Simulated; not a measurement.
# C₂H₉AlFP: one molecule under many settings

Aim: run C₂H₉AlFP under a spread of inputs, and see what each costs and gives.

Computed with an electronic-structure code, Gaussian basis. Level: the settings change from run to run.

## 1. The molecule

The structure was relaxed beforehand with PBE0-D4 in a triple-zeta def2 set.

14 atoms, charge 0, spin multiplicity 1.

Atoms are counted from 1 here; the program's logs count them from 0.

Bond lengths: C1–Al2 1.959 Å, C1–H6 1.096 Å, C1–H7 1.094 Å, C1–H8 1.095 Å, Al2–C3 1.959 Å, Al2–F4 1.680 Å, Al2–P5 2.595 Å, C3–H9 1.094 Å, C3–H10 1.095 Å, C3–H11 1.096 Å, P5–H12 1.410 Å, P5–H13 1.410 Å, P5–H14 1.411 Å. Angles: Al2–C1–H6 110.5°, Al2–C1–H7 112.6°, Al2–C1–H8 112.2°, H6–C1–H7 106.8°, H6–C1–H8 106.6°, H7–C1–H8 107.8°, C1–Al2–C3 122.3°, C1–Al2–F4 116.1°, C1–Al2–P5 100.7°, C3–Al2–F4 116.1°, C3–Al2–P5 100.7°, F4–Al2–P5 91.6°, Al2–C3–H9 112.6°, Al2–C3–H10 112.2°, Al2–C3–H11 110.5°, H9–C3–H10 107.8°, H9–C3–H11 106.8°, H10–C3–H11 106.6° and more.

Coordinates:

```xyz
14
C2H9AlFP
C    -1.5980    1.1817   -0.4204
Al    0.2601    0.7339    0.0080
C     0.8405    0.2989    1.8275
F     1.4299    1.3893   -1.0039
P     0.4698   -1.5882   -1.1322
H    -1.8555    2.1705   -0.0247
H    -1.7849    1.2139   -1.4978
H    -2.3065    0.4735    0.0220
H     1.8570   -0.1040    1.8594
H     0.1769   -0.4259    2.3108
H     0.8355    1.1959    2.4568
H     1.7379   -2.2042   -1.1249
H     0.2201   -1.6602   -2.5179
H    -0.2959   -2.7042   -0.7338
```

## 2. LC-wPBE/cc-pVTZ

Set apart from the defaults: atoms shaken by 0.08 Å, density fitting with def2-universal-jkfit.

The input, in.yaml:

```yaml
crystal:
  periodic: [false, false, false]
  atoms:
    - {symbol: C, position_ang: [-1.550360, 1.244067, -0.416518]}
    - {symbol: Al, position_ang: [0.291840, 0.705569, 0.035565]}
    - {symbol: C, position_ang: [0.920910, 0.310842, 1.858912]}
    - {symbol: F, position_ang: [1.444784, 1.417307, -1.014524]}
    - {symbol: P, position_ang: [0.453025, -1.610169, -1.273940]}
    - {symbol: H, position_ang: [-1.725891, 2.159400, -0.042910]}
    - {symbol: H, position_ang: [-1.934223, 1.357971, -1.565344]}
    - {symbol: H, position_ang: [-2.274023, 0.355905, 0.086237]}
    - {symbol: H, position_ang: [1.752626, -0.172999, 1.960856]}
    - {symbol: H, position_ang: [0.053674, -0.360263, 2.350356]}
    - {symbol: H, position_ang: [0.830652, 1.057104, 2.486592]}
    - {symbol: H, position_ang: [1.613446, -2.179743, -1.061144]}
    - {symbol: H, position_ang: [0.180061, -1.835803, -2.430798]}
    - {symbol: H, position_ang: [-0.332304, -2.707070, -0.769458]}
basis:
  gaussian: {orbitals: cc-pVTZ, fitting: {mean_field: def2-universal-jkfit}}
hamiltonian: {xc: {name: LC-wPBE}}
```

Started as:

```console
$ dft run in.yaml --threads 4 --pin off --events-out ev --progress --plain --max-ram 10444MiB
```

Output:

```text
Functional definition: LC-wPBE
  name "LC-wPBE"
  cite "Vydrov & Scuseria, J. Chem. Phys. 125, 234109 (2006) doi:10.1063/1.2409292"
  cite "Heyd & Scuseria, J. Chem. Phys. 120, 7274 (2004) doi:10.1063/1.1668634"
  cite "Ernzerhof & Perdew, J. Chem. Phys. 109, 3313 (1998) doi:10.1063/1.476928"
  cite "Perdew, Burke & Ernzerhof, Phys. Rev. Lett. 77, 3865 (1996) doi:10.1103/PhysRevLett.77.3865"
  parent pbe
  parameter omega = 0.4/bohr
  exchange = pbe_x_sr(omega) + exact_x_lr(omega)
  correlation = pbe_c
645 factors; integrals over basis functions are off by at most 1.1e0 eV
645 factors; integrals over basis functions are off by at most 5.1e-5 eV
mean field evaluation 1: about -20810.7280 eV, gradient 6.2e1 eV
mean field evaluation 2: about -20813.1933 eV, gradient 5.8e1 eV
mean field evaluation 4: about -20818.4057 eV, gradient 2.4e0 eV
mean field evaluation 8: about -20818.4270 eV, gradient 1.1e-1 eV
mean field evaluation 16: about -20818.4270 eV, gradient 2.9e-5 eV
mean field -20818.42700513 eV, -765.0630812019 hartree, gradient 2.9e-5 eV, S^2 0.000000; 0 other end points of the search recorded, 0 dependent functions left out
reference -20818.42700514 eV, -765.0630812022 hartree; 29, 29 occupied and 255, 255 virtual orbitals, 645 factors
Total energy: -20818.42700514 eV, -765.0630812022 hartree
```

Run time: 3 s. Hardware: 4 threads of Arm Neoverse V2, shared host; peak memory 0.71 GiB.

## 3. wB97/cc-pVDZ

Options: finite nuclei, relativity set to none.

The input, in.yaml:

```yaml
crystal:
  periodic: [false, false, false]
  atoms:
    - {symbol: C, position_ang: [-1.597996, 1.181696, -0.420413]}
    - {symbol: Al, position_ang: [0.260083, 0.733933, 0.008005]}
    - {symbol: C, position_ang: [0.840470, 0.298907, 1.827481]}
    - {symbol: F, position_ang: [1.429949, 1.389316, -1.003921]}
    - {symbol: P, position_ang: [0.469797, -1.588166, -1.132222]}
    - {symbol: H, position_ang: [-1.855547, 2.170460, -0.024668]}
    - {symbol: H, position_ang: [-1.784916, 1.213943, -1.497818]}
    - {symbol: H, position_ang: [-2.306468, 0.473492, 0.022021]}
    - {symbol: H, position_ang: [1.857035, -0.104027, 1.859387]}
    - {symbol: H, position_ang: [0.176924, -0.425911, 2.310777]}
    - {symbol: H, position_ang: [0.835537, 1.195858, 2.456806]}
    - {symbol: H, position_ang: [1.737929, -2.204203, -1.124868]}
    - {symbol: H, position_ang: [0.220058, -1.660218, -2.517923]}
    - {symbol: H, position_ang: [-0.295856, -2.704181, -0.733845]}
basis:
  gaussian: {orbitals: cc-pVDZ, nuclear_model: gaussian}
hamiltonian: {xc: {name: wB97}, pseudopotentials: {relativity: none}}
```

Launched as before.

Output:

```text
Functional definition: wB97
  name "wB97"
  cite "Chai & Head-Gordon, J. Chem. Phys. 128, 084106 (2008) doi:10.1063/1.2834918"
  cite "Becke, J. Chem. Phys. 107, 8554 (1997) doi:10.1063/1.475007"
  parameter omega = 0.4/bohr
  parameter cx1 = 1.13116
  parameter cx2 = -2.74915
  parameter cx3 = 12.0900
  parameter cx4 = -5.71642
  parameter css1 = -2.55352
  parameter css2 = 11.8926
  parameter css3 = -26.9452
  parameter css4 = 17.0927
  parameter cos1 = 3.99051
  parameter cos2 = -17.0066
  parameter cos3 = 1.07292
  parameter cos4 = 8.88211
  # The coefficients of nought are those of the uniform gas.
  exchange = spin_sum(e_x_unif_sr(omega)*poly(b97_u_x, 1, cx1, cx2, cx3, cx4)) + exact_x_lr(omega)
  correlation = spin_sum(e_c_pw_same_spin*poly(b97_u_same, 1, css1, css2, css3, css4))
      + integral(e_c_pw_opposite_spin*poly(b97_u_opposite, 1, cos1, cos2, cos3, cos4))
1533 factors; their error is unknown
510 factors; integrals over basis functions are off by at most 2.2e-5 eV
mean field evaluation 1: about -20818.9195 eV, gradient 5.1e1 eV
mean field evaluation 2: about -20821.1782 eV, gradient 4.5e1 eV
mean field evaluation 4: about -20824.5831 eV, gradient 1.8e0 eV
mean field evaluation 8: about -20824.5996 eV, gradient 4.2e-2 eV
mean field evaluation 16: about -20824.5424 eV, gradient 6.0e-5 eV
mean field -20824.54238173 eV, -765.2878171468 hartree, gradient 6.0e-5 eV, S^2 0.000000; 0 other end points of the search recorded, 0 dependent functions left out
reference -20824.54236910 eV, -765.2878166825 hartree; 29, 29 occupied and 94, 94 virtual orbitals, 1533 factors
Total energy: -20824.54236910 eV, -765.2878166825 hartree
```

Run time: 3.2 s. Hardware: 4 threads of Arm Neoverse V2, shared host; peak memory 0.3 GiB.

## 4. RPA/ANO-RCC-VTZP

Options: atoms shaken by 0.03 Å, finite nuclei.

The input, in.yaml:

```yaml
crystal:
  periodic: [false, false, false]
  atoms:
    - {symbol: C, position_ang: [-1.560968, 1.221418, -0.432311]}
    - {symbol: Al, position_ang: [0.294307, 0.689593, 0.000479]}
    - {symbol: C, position_ang: [0.834043, 0.306606, 1.849485]}
    - {symbol: F, position_ang: [1.441399, 1.443496, -1.018618]}
    - {symbol: P, position_ang: [0.463888, -1.546589, -1.095255]}
    - {symbol: H, position_ang: [-1.871310, 2.189994, -0.027605]}
    - {symbol: H, position_ang: [-1.782522, 1.240023, -1.507996]}
    - {symbol: H, position_ang: [-2.305432, 0.499911, 0.032564]}
    - {symbol: H, position_ang: [1.854495, -0.127995, 1.856774]}
    - {symbol: H, position_ang: [0.230907, -0.417935, 2.281515]}
    - {symbol: H, position_ang: [0.842528, 1.188056, 2.515001]}
    - {symbol: H, position_ang: [1.767159, -2.219706, -1.098509]}
    - {symbol: H, position_ang: [0.244558, -1.670686, -2.478216]}
    - {symbol: H, position_ang: [-0.323355, -2.696174, -0.788104]}
basis:
  gaussian: {orbitals: ANO-RCC-VTZP, nuclear_model: gaussian}
hamiltonian: {xc: {name: PBE0}}
correlation: {method: rpa}
```

Launched as before.

Output:

```text
Functional definition: PBE0
  name "PBE0"
  cite "Adamo & Barone, J. Chem. Phys. 110, 6158 (1999) doi:10.1063/1.478522"
  cite "Perdew, Burke & Ernzerhof, Phys. Rev. Lett. 77, 3865 (1996) doi:10.1103/PhysRevLett.77.3865"
  parent pbe
  parameter a = 0.25
  parameter kappa = 0.804
  parameter beta = 0.06672455060314922
  exchange = (1 - a)*pbe_x(kappa = kappa, mu = beta*pi^2/3) + a*exact_x
  correlation = pbe_c(beta = beta)
1660 factors; integrals over basis functions are off by at most 1.3e-3 eV
mean field evaluation 1: about -20841.2812 eV, gradient 7.9e1 eV
mean field evaluation 2: about -20841.4449 eV, gradient 7.9e1 eV
mean field evaluation 4: about -20854.0998 eV, gradient 1.3e1 eV
mean field evaluation 8: about -20854.4148 eV, gradient 1.4e0 eV
mean field evaluation 16: about -20854.4191 eV, gradient 2.8e-4 eV
mean field -20854.41911003 eV, -766.3857666605 hartree, gradient 4.6e-6 eV, S^2 0.000000; 0 other end points of the search recorded, 0 dependent functions left out
13 core orbitals not correlated: weight in the atoms' cores, before any rotation towards them, 1.000 or more for the frozen orbitals, at most 0.000 for the correlated occupied ones
reference -20805.91419048 eV, -764.6032437449 hartree; 16, 16 occupied and 255, 255 virtual orbitals, 1660 factors
Total energy: -20842.77886289 eV, -765.9579954682 hartree
Relativity: scalar
```

Wall time 17 s (4 threads of Arm Neoverse V2, shared host); peak memory 1.1 GiB.

## 5. PBE/STO-3G

This run has D3(BJ) dispersion, high accuracy.

The input, in.yaml:

```yaml
crystal:
  periodic: [false, false, false]
  atoms:
    - {symbol: C, position_ang: [-1.597996, 1.181696, -0.420413]}
    - {symbol: Al, position_ang: [0.260083, 0.733933, 0.008005]}
    - {symbol: C, position_ang: [0.840470, 0.298907, 1.827481]}
    - {symbol: F, position_ang: [1.429949, 1.389316, -1.003921]}
    - {symbol: P, position_ang: [0.469797, -1.588166, -1.132222]}
    - {symbol: H, position_ang: [-1.855547, 2.170460, -0.024668]}
    - {symbol: H, position_ang: [-1.784916, 1.213943, -1.497818]}
    - {symbol: H, position_ang: [-2.306468, 0.473492, 0.022021]}
    - {symbol: H, position_ang: [1.857035, -0.104027, 1.859387]}
    - {symbol: H, position_ang: [0.176924, -0.425911, 2.310777]}
    - {symbol: H, position_ang: [0.835537, 1.195858, 2.456806]}
    - {symbol: H, position_ang: [1.737929, -2.204203, -1.124868]}
    - {symbol: H, position_ang: [0.220058, -1.660218, -2.517923]}
    - {symbol: H, position_ang: [-0.295856, -2.704181, -0.733845]}
basis:
  gaussian: {orbitals: STO-3G}
hamiltonian: {xc: {name: PBE}, dispersion: d3bj}
accuracy: high
output: {forces: true}
```

Same command.

Output:

```text
Functional definition: PBE
  name "PBE"
  cite "Perdew, Burke & Ernzerhof, Phys. Rev. Lett. 77, 3865 (1996) doi:10.1103/PhysRevLett.77.3865"
  parent pbe
  parameter kappa = 0.804
  parameter beta = 0.06672455060314922
  exchange = pbe_x(kappa = kappa, mu = beta*pi^2/3)
  correlation = pbe_c(beta = beta)
905 factors; integrals over basis functions are off by at most 5.3e-9 eV
mean field evaluation 1: about -20557.7961 eV, gradient 3.0e1 eV
mean field evaluation 2: about -20548.5181 eV, gradient 6.7e1 eV
mean field evaluation 4: about -20560.8457 eV, gradient 4.2e0 eV
mean field evaluation 8: about -20560.7607 eV, gradient 4.2e-2 eV
mean field evaluation 16: about -20560.7607 eV, gradient 2.8e-6 eV
mean field -20560.76073252 eV, -755.5940203359 hartree, gradient 1.5e-8 eV, S^2 0.000000; 0 other end points of the search recorded, 0 dependent functions left out
the calculation of the forces begins
reference -20560.76073551 eV, -755.5940204459 hartree; 29, 29 occupied and 13, 13 virtual orbitals, 905 factors
Total energy: -20561.04872100 eV, -755.6046037172 hartree
Atom 0 at    -1.597996     1.181696    -0.420413 Å, force     0.912563    -0.244146     0.386175 eV/Å
Atom 1 at     0.260083     0.733933     0.008005 Å, force     0.541613     0.054326    -0.568639 eV/Å
Atom 2 at     0.840470     0.298907     1.827481 Å, force    -0.457072     0.250544    -0.877739 eV/Å
Atom 3 at     1.429949     1.389316    -1.003921 Å, force    -0.591239    -0.192063     0.566820 eV/Å
Atom 4 at     0.469797    -1.588166    -1.132222 Å, force    -0.235878     0.925538     0.620384 eV/Å
Atom 5 at    -1.855547     2.170460    -0.024668 Å, force    -0.103341     0.273895     0.095822 eV/Å
Atom 6 at    -1.784916     1.213943    -1.497818 Å, force    -0.093609    -0.024911    -0.341727 eV/Å
Atom 7 at    -2.306468     0.473492     0.022021 Å, force    -0.251519    -0.201609     0.066646 eV/Å
Atom 8 at     1.857035    -0.104027     1.859387 Å, force     0.310079    -0.170869     0.030289 eV/Å
Atom 9 at     0.176924    -0.425911     2.310777 Å, force    -0.133270    -0.244494     0.175815 eV/Å
Atom 10 at     0.835537     1.195858     2.456806 Å, force     0.011553     0.232365     0.201643 eV/Å
Atom 11 at     1.737929    -2.204203    -1.124868 Å, force    -0.050378    -0.201592    -0.145337 eV/Å
Atom 12 at     0.220058    -1.660218    -2.517923 Å, force     0.062803    -0.240882    -0.041454 eV/Å
Atom 13 at    -0.295856    -2.704181    -0.733845 Å, force     0.077695    -0.216102    -0.168698 eV/Å
Dipole moment:     0.051204    -0.801136    -0.369958 e Å
```

Run time: 1.6 s. Hardware: 4 threads of Arm Neoverse V2, shared host.

Largest force 1.139 eV/Å, dipole 4.25 D.

(Continued in part 2 of 2.)
